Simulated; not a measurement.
**SiGeH₄ (triplet): one geometry, many settings at distance Ge1–H5 along a hydrogen transfer = 1.427 Å**

Aim: run SiGeH₄ (triplet) at one geometry under a spread of methods and options, and see what each costs and gives.

The runs use an electronic-structure code, Gaussian basis; the settings change from run to run.

15 further runs of the same task are left out: 13 that didn't finish, 2 set aside as unsound or not needed.

## Step 1: The system

The geometry derives from fragments relaxed apart (PBE0/def2-TZVP) and kept rigid, so it is no stationary point. A hydrogen atom is moved between rigid fragments. No spin-orbit coupling is included. The filled d shell of Ge may be among the frozen orbitals whatever the setting's name suggests; the logs give the count.

6 atoms, charge 0, spin multiplicity 3.

Atoms are counted from 1 here; the program's logs count them from 0.

Bond lengths: Ge1–H2 1.534 Å, Ge1–H3 1.534 Å, Ge1–H4 1.534 Å, Ge1–H5 1.427 Å. Angles: H2–Ge1–H3 109.5°, H2–Ge1–H4 109.5°, H2–Ge1–H5 109.5°, H3–Ge1–H4 109.5°, H3–Ge1–H5 109.5°, H4–Ge1–H5 109.5°.

## Step 2: BCCD/cc-pVDZ

in.yaml

```yaml
crystal:
  periodic: [false, false, false]
  atoms:
    - {symbol: Ge, position_ang: [-1.010511, 0.000000, 0.000000]}
    - {symbol: H, position_ang: [-1.521961, 1.446599, 0.000000]}
    - {symbol: H, position_ang: [-1.521961, -0.723300, 1.252792]}
    - {symbol: H, position_ang: [-1.521961, -0.723299, -1.252792]}
    - {symbol: H, position_ang: [0.416489, 0.000000, 0.000000]}
    - {symbol: Si, position_ang: [2.762489, 0.000000, 0.000000]}
basis:
  gaussian: {orbitals: cc-pVDZ}
magnetization: {spin_polarized: true, initial_magnetization: 2}
hamiltonian: {xc: {name: B3LYP}}
correlation: {method: bccd, electrons: outside_noble_gas}
output: {forces: true}
```

Started as:

```
$ dft run in.yaml --threads 1 --pin off --events-out ev --progress --plain --max-ram 2393MiB
```

What it wrote, shortened:

```text
Functional definition: B3LYP
  name "B3LYP"
  cite "Stephens, Devlin, Chabalowski & Frisch, J. Phys. Chem. 98, 11623 (1994) doi:10.1021/j100096a001"
  cite "Becke, Phys. Rev. A 38, 3098 (1988) doi:10.1103/PhysRevA.38.3098"
  cite "Lee, Yang & Parr, Phys. Rev. B 37, 785 (1988) doi:10.1103/PhysRevB.37.785"
  cite "Vosko, Wilk & Nusair, Can. J. Phys. 58, 1200 (1980) doi:10.1139/p80-159"
[...]
682 factors; integrals over basis functions are off by at most 1.2e-3 eV
[...]
mean field -64458.12234603 eV, -2368.7923049322 hartree, gradient 2.4e-6 eV, S^2 2.003749; 6 other end points of the search recorded, 0 dependent functions left out
19 core orbitals not correlated: weight in the atoms' cores, before any rotation towards them, 0.999 or more for the frozen orbitals, at most 0.001 for the correlated occupied ones
reference -64394.91013096 eV, -2366.4692988751 hartree; 7, 5 occupied and 39, 41 virtual orbitals, 682 factors
second order -4.56370047 eV of doubles, -0.22220018 eV of singles
cycle   1  -5.64704803 eV  change   -8.6e-1 eV  update   7.1e-2
[...]
cycle   2  -5.96990804 eV  change   -5.3e-8 eV  update   1.5e-7
[...]
Total energy: -64400.88003900 eV, -2366.6886889489 hartree
Atom 0 at    -1.010511     0.000000     0.000000 Å, force    -2.703632    -0.000004    -0.000000 eV/Å
Atom 1 at    -1.521961     1.446599     0.000000 Å, force    -0.004237     0.121129     0.000000 eV/Å
Atom 2 at    -1.521961    -0.723300     1.252792 Å, force    -0.004234    -0.060562     0.104894 eV/Å
Atom 3 at    -1.521961    -0.723299    -1.252792 Å, force    -0.004234    -0.060562    -0.104894 eV/Å
Atom 4 at     0.416489     0.000000     0.000000 Å, force     2.699206     0.000000     0.000000 eV/Å
Atom 5 at     2.762489     0.000000     0.000000 Å, force     0.017132    -0.000000    -0.000000 eV/Å
Dipole moment:    -0.167780    -0.000000    -0.000000 e Å
```

Run time: 28 s. Hardware: 1 thread of Intel Xeon Platinum 8259CL at 2.50GHz, shared host; peak memory 0.34 GiB.

From the report: ⟨S²⟩ of the determinant 2.004 (pure triplet: 2.00); correlation -5.9699 eV; largest double amplitude 0.08.

## Step 3: CCSD(T) on ROHF/6-31G*

Edit in.yaml of step 2 so:

```diff
@@ -10,6 +10,5 @@
 basis:
-  gaussian: {orbitals: cc-pVDZ}
-magnetization: {spin_polarized: true, initial_magnetization: 2}
-hamiltonian: {xc: {name: B3LYP}}
-correlation: {method: bccd, electrons: outside_noble_gas}
+  gaussian: {orbitals: "6-31G*", point_charges: [{charge: -0.50, position_ang: [7.653, -0.707, -0.300]}]}
+magnetization: {spin_polarized: false, initial_magnetization: 2}
+correlation: {method: ccsd_t, electrons: outside_noble_gas}
 output: {forces: true}
```

The command is unchanged.

What it wrote, shortened:

```text
Functional definition: HF
  name "HF"
  cite "Fock, Z. Phys. 61, 126 (1930) doi:10.1007/BF01340294"
  parent pbe
[...]
603 factors; integrals over basis functions are off by at most 3.6e-4 eV
[...]
mean field -64387.72063330 eV, -2366.2050897093 hartree, gradient 3.0e-6 eV, S^2 2.000000; 12 other end points of the search recorded, 0 dependent functions left out
[...]
determinant -64387.72063330 eV, -2366.2050897093 hartree, with singles and doubles -64392.33790409 eV, -2366.3747712811 hartree
determinant -64387.17558954 eV, -2366.1850597205 hartree, with singles and doubles -64391.86553874 eV, -2366.3574121747 hartree
determinant -64387.17551773 eV, -2366.1850570813 hartree, with singles and doubles -64391.86547198 eV, -2366.3574097213 hartree
determinant -64387.17392183 eV, -2366.1849984332 hartree, with singles and doubles -64391.86398525 eV, -2366.3573550848 hartree
[...]
second order -3.45968658 eV of doubles, -0.05535236 eV of singles
cycle   1  -4.62838345 eV  change   -1.1e-6 eV  update   2.9e-6
[...]
cycle   8  -4.62838426 eV  change   -3.8e-8 eV  update   2.5e-7
perturbative correction -0.08948282 eV, -0.0032884330 hartree
[...]
Total energy: -64392.43850039 eV, -2366.3784681267 hartree
Atom 0 at    -1.010511     0.000000     0.000000 Å, force    -2.488889    -0.001831    -0.000806 eV/Å
Atom 1 at    -1.521961     1.446599     0.000000 Å, force    -0.109371     0.335293     0.000505 eV/Å
Atom 2 at    -1.521961    -0.723300     1.252792 Å, force    -0.107225    -0.165386     0.288971 eV/Å
Atom 3 at    -1.521961    -0.723299    -1.252792 Å, force    -0.105828    -0.165057    -0.287393 eV/Å
Atom 4 at     0.416489     0.000000     0.000000 Å, force     2.733181     0.002880     0.001226 eV/Å
Atom 5 at     2.762489     0.000000     0.000000 Å, force     0.106650    -0.013397    -0.005686 eV/Å
Dipole moment:    -0.074358    -0.011044    -0.004692 e Å
```

Run time: 26 s. Hardware: 1 thread of Intel Xeon Platinum 8259CL at 2.50GHz, shared host.

From the report: correlation -4.7179 eV; T1 0.017; largest double amplitude 0.08.

## Step 4: CCSD/cc-pVDZ

Edit in.yaml of step 3 so:

```diff
@@ -10,5 +10,6 @@
 basis:
-  gaussian: {orbitals: "6-31G*", point_charges: [{charge: -0.50, position_ang: [7.653, -0.707, -0.300]}]}
-magnetization: {spin_polarized: false, initial_magnetization: 2}
-correlation: {method: ccsd_t, electrons: outside_noble_gas}
+  gaussian: {orbitals: cc-pVDZ}
+magnetization: {spin_polarized: true, initial_magnetization: 2}
+hamiltonian: {xc: {name: r2SCAN}}
+correlation: {method: ccsd, electrons: outside_noble_gas}
 output: {forces: true}
```

The command is unchanged.

What it wrote, shortened:

```text
Functional definition: r2SCAN
  name "r2SCAN"
  cite "Furness, Kaplan, Ning, Perdew & Sun, J. Phys. Chem. Lett. 11, 8208 (2020) doi:10.1021/acs.jpclett.0c02405"
  cite "Furness, Kaplan, Ning, Perdew & Sun, J. Phys. Chem. Lett. 11, 9248 (2020) doi:10.1021/acs.jpclett.0c03077"
  parent r2scan
[...]
682 factors; integrals over basis functions are off by at most 1.2e-3 eV
[...]
mean field -64454.98350384 eV, -2368.6769546092 hartree, gradient 5.1e-6 eV, S^2 2.008767; 7 other end points of the search recorded, 0 dependent functions left out
19 core orbitals not correlated: weight in the atoms' cores, before any rotation towards them, 0.998 or more for the frozen orbitals, at most 0.001 for the correlated occupied ones
reference -64394.83063996 eV, -2366.4663776348 hartree; 7, 5 occupied and 39, 41 virtual orbitals, 682 factors
second order -4.56933659 eV of doubles, -0.25646310 eV of singles
cycle   1  -5.67530845 eV  change   -8.5e-1 eV  update   7.1e-2
[...]
cycle  15  -6.00608086 eV  change    2.1e-7 eV  update   1.2e-7
[...]
Total energy: -64400.83672082 eV, -2366.6870970351 hartree
Atom 0 at    -1.010511     0.000000     0.000000 Å, force    -2.703064    -0.000009     0.000000 eV/Å
Atom 1 at    -1.521961     1.446599     0.000000 Å, force    -0.008076     0.131114     0.000000 eV/Å
Atom 2 at    -1.521961    -0.723300     1.252792 Å, force    -0.008076    -0.065554     0.113541 eV/Å
Atom 3 at    -1.521961    -0.723299    -1.252792 Å, force    -0.008076    -0.065554    -0.113541 eV/Å
Atom 4 at     0.416489     0.000000     0.000000 Å, force     2.707321     0.000002    -0.000000 eV/Å
Atom 5 at     2.762489     0.000000     0.000000 Å, force     0.019970     0.000000    -0.000000 eV/Å
Dipole moment:    -0.166617     0.000000    -0.000000 e Å
```

Run time: 29 s. Hardware: 1 thread of Intel Xeon Platinum 8259CL at 2.50GHz, shared host.

From the report: ⟨S²⟩ of the determinant 2.009 (pure triplet: 2.00); correlation -6.0061 eV; T1 0.022; largest double amplitude 0.08. The orbitals are Kohn-Sham ones, so correlation energy and T1 don't compare with those on Hartree-Fock orbitals.

## Step 5: NEVPT2(8,5)/6-31G

Edit in.yaml of step 4 so:

```diff
@@ -10,6 +10,5 @@
 basis:
-  gaussian: {orbitals: cc-pVDZ}
-magnetization: {spin_polarized: true, initial_magnetization: 2}
-hamiltonian: {xc: {name: r2SCAN}}
-correlation: {method: ccsd, electrons: outside_noble_gas}
+  gaussian: {orbitals: 6-31G}
+magnetization: {spin_polarized: false, initial_magnetization: 2}
+correlation: {method: sc_nevpt2, electrons: outside_noble_gas, active_space: {window: {electrons: 8, orbitals: 5}, states: [{multiplicity: 3, weights: [1, 1, 1, 1]}]}}
 output: {forces: true}
```

Same command.

What it wrote, shortened:

```text
Functional definition: HF
  name "HF"
  cite "Fock, Z. Phys. 61, 126 (1930) doi:10.1007/BF01340294"
  parent pbe
[...]
938 factors; integrals over basis functions are off by at most 1.5e-7 eV
[...]
mean field -64385.90332266 eV, -2366.1383047751 hartree, gradient 1.4e-6 eV, S^2 2.000000; 9 other end points of the search recorded, 0 dependent functions left out
reference -64385.90332266 eV, -2366.1383047751 hartree; 26, 24 occupied and 24, 26 virtual orbitals, 938 factors
state -64385.79758797 eV, -2366.1344190968 hartree
state -64379.18309373 eV, -2365.8913409171 hartree
state -64379.14322336 eV, -2365.8898757078 hartree
state -64374.78983902 eV, -2365.7298917842 hartree
state -64385.79758797 eV, -2366.1344190968 hartree; corrected -64387.87482824 eV, -2366.2107562688 hartree
state -64379.18309373 eV, -2365.8913409171 hartree; corrected -64381.27024136 eV, -2365.9680421777 hartree
state -64379.14322336 eV, -2365.8898757078 hartree; corrected -64381.22457960 eV, -2365.9663641391 hartree
state -64374.78983902 eV, -2365.7298917842 hartree; corrected -64377.80277082 eV, -2365.8406149858 hartree
WARN: 1 active orbitals are nearly empty or full. The corrections depend on them more than the energy does, and are more stable in an active space without them
[...]
WARN: the results are in doubt because the forces break the atoms' symmetry
WARN: the results are in doubt because close orbitals or states may skew the forces
Total energy: -64382.04310501 eV, -2365.9964443929 hartree
Atom 0 at    -1.010511     0.000000     0.000000 Å, force    -3.785339     0.211695    -0.371926 eV/Å
Atom 1 at    -1.521961     1.446599     0.000000 Å, force     0.138822     0.133291    -0.073310 eV/Å
Atom 2 at    -1.521961    -0.723300     1.252792 Å, force     0.211060    -0.262017     0.454439 eV/Å
Atom 3 at    -1.521961    -0.723299    -1.252792 Å, force     0.137766    -0.001888    -0.150505 eV/Å
Atom 4 at     0.416489     0.000000     0.000000 Å, force     3.665202    -0.079980     0.137834 eV/Å
Atom 5 at     2.762489     0.000000     0.000000 Å, force    -0.367510    -0.001102     0.003468 eV/Å
Dipole moment:    -0.886833    -0.022238     0.037980 e Å
In doubt: the forces break the atoms' symmetry
In doubt: close orbitals or states may skew the forces
```

It took 34 s on 1 thread of Intel Xeon Platinum 8259CL at 2.50GHz, shared host.

From the report: 25 determinants; active occupations (of the averaged states) 2.00, 1.75, 1.50, 1.50, 1.25. Mind the lines of doubt at the end of the log.

## Step 6: All runs side by side

Where basis and cores are those of an earlier UCCSDT(Q)/cc-pVDZ run (-64401.2321 eV), and the state is the same kind, the miss against it is given. † marks a result that the program doubts.

| level | correlated | functions | energy (eV) | from UCCSDT(Q) (meV) | time |
| --- | --- | --- | --- | --- | --- |
| BCCD/cc-pVDZ (on B3LYP orbitals) | outside noble gas | 65 | -64400.8800 | 352.1 | 28 s |
| CCSD(T) on ROHF/6-31G* (beside a point charge) | outside noble gas | 62 | -64392.4385 |  | 26 s |
| CCSD/cc-pVDZ (on r2SCAN orbitals) | outside noble gas | 65 | -64400.8367 | 395.4 | 29 s |
| NEVPT2(8,5)/6-31G (mean of several states) † | outside noble gas | 50 | -64382.0431 |  | 34 s |

## Step 7: Outcome

| quantity | value |
| --- | --- |
| runs | 4 |
| quickest | CCSD(T) on ROHF/6-31G* (beside a point charge), 26 s |
| slowest | NEVPT2(8,5)/6-31G (mean of several states) †, 34 s |

Total energies in different bases, with other cores or another treatment of relativity can't be set against each other. The times lie within a factor of two. Among the correlated runs with a miss given, it spans +352 to +395 meV. Cores frozen from Kohn-Sham orbitals shift the total energy.
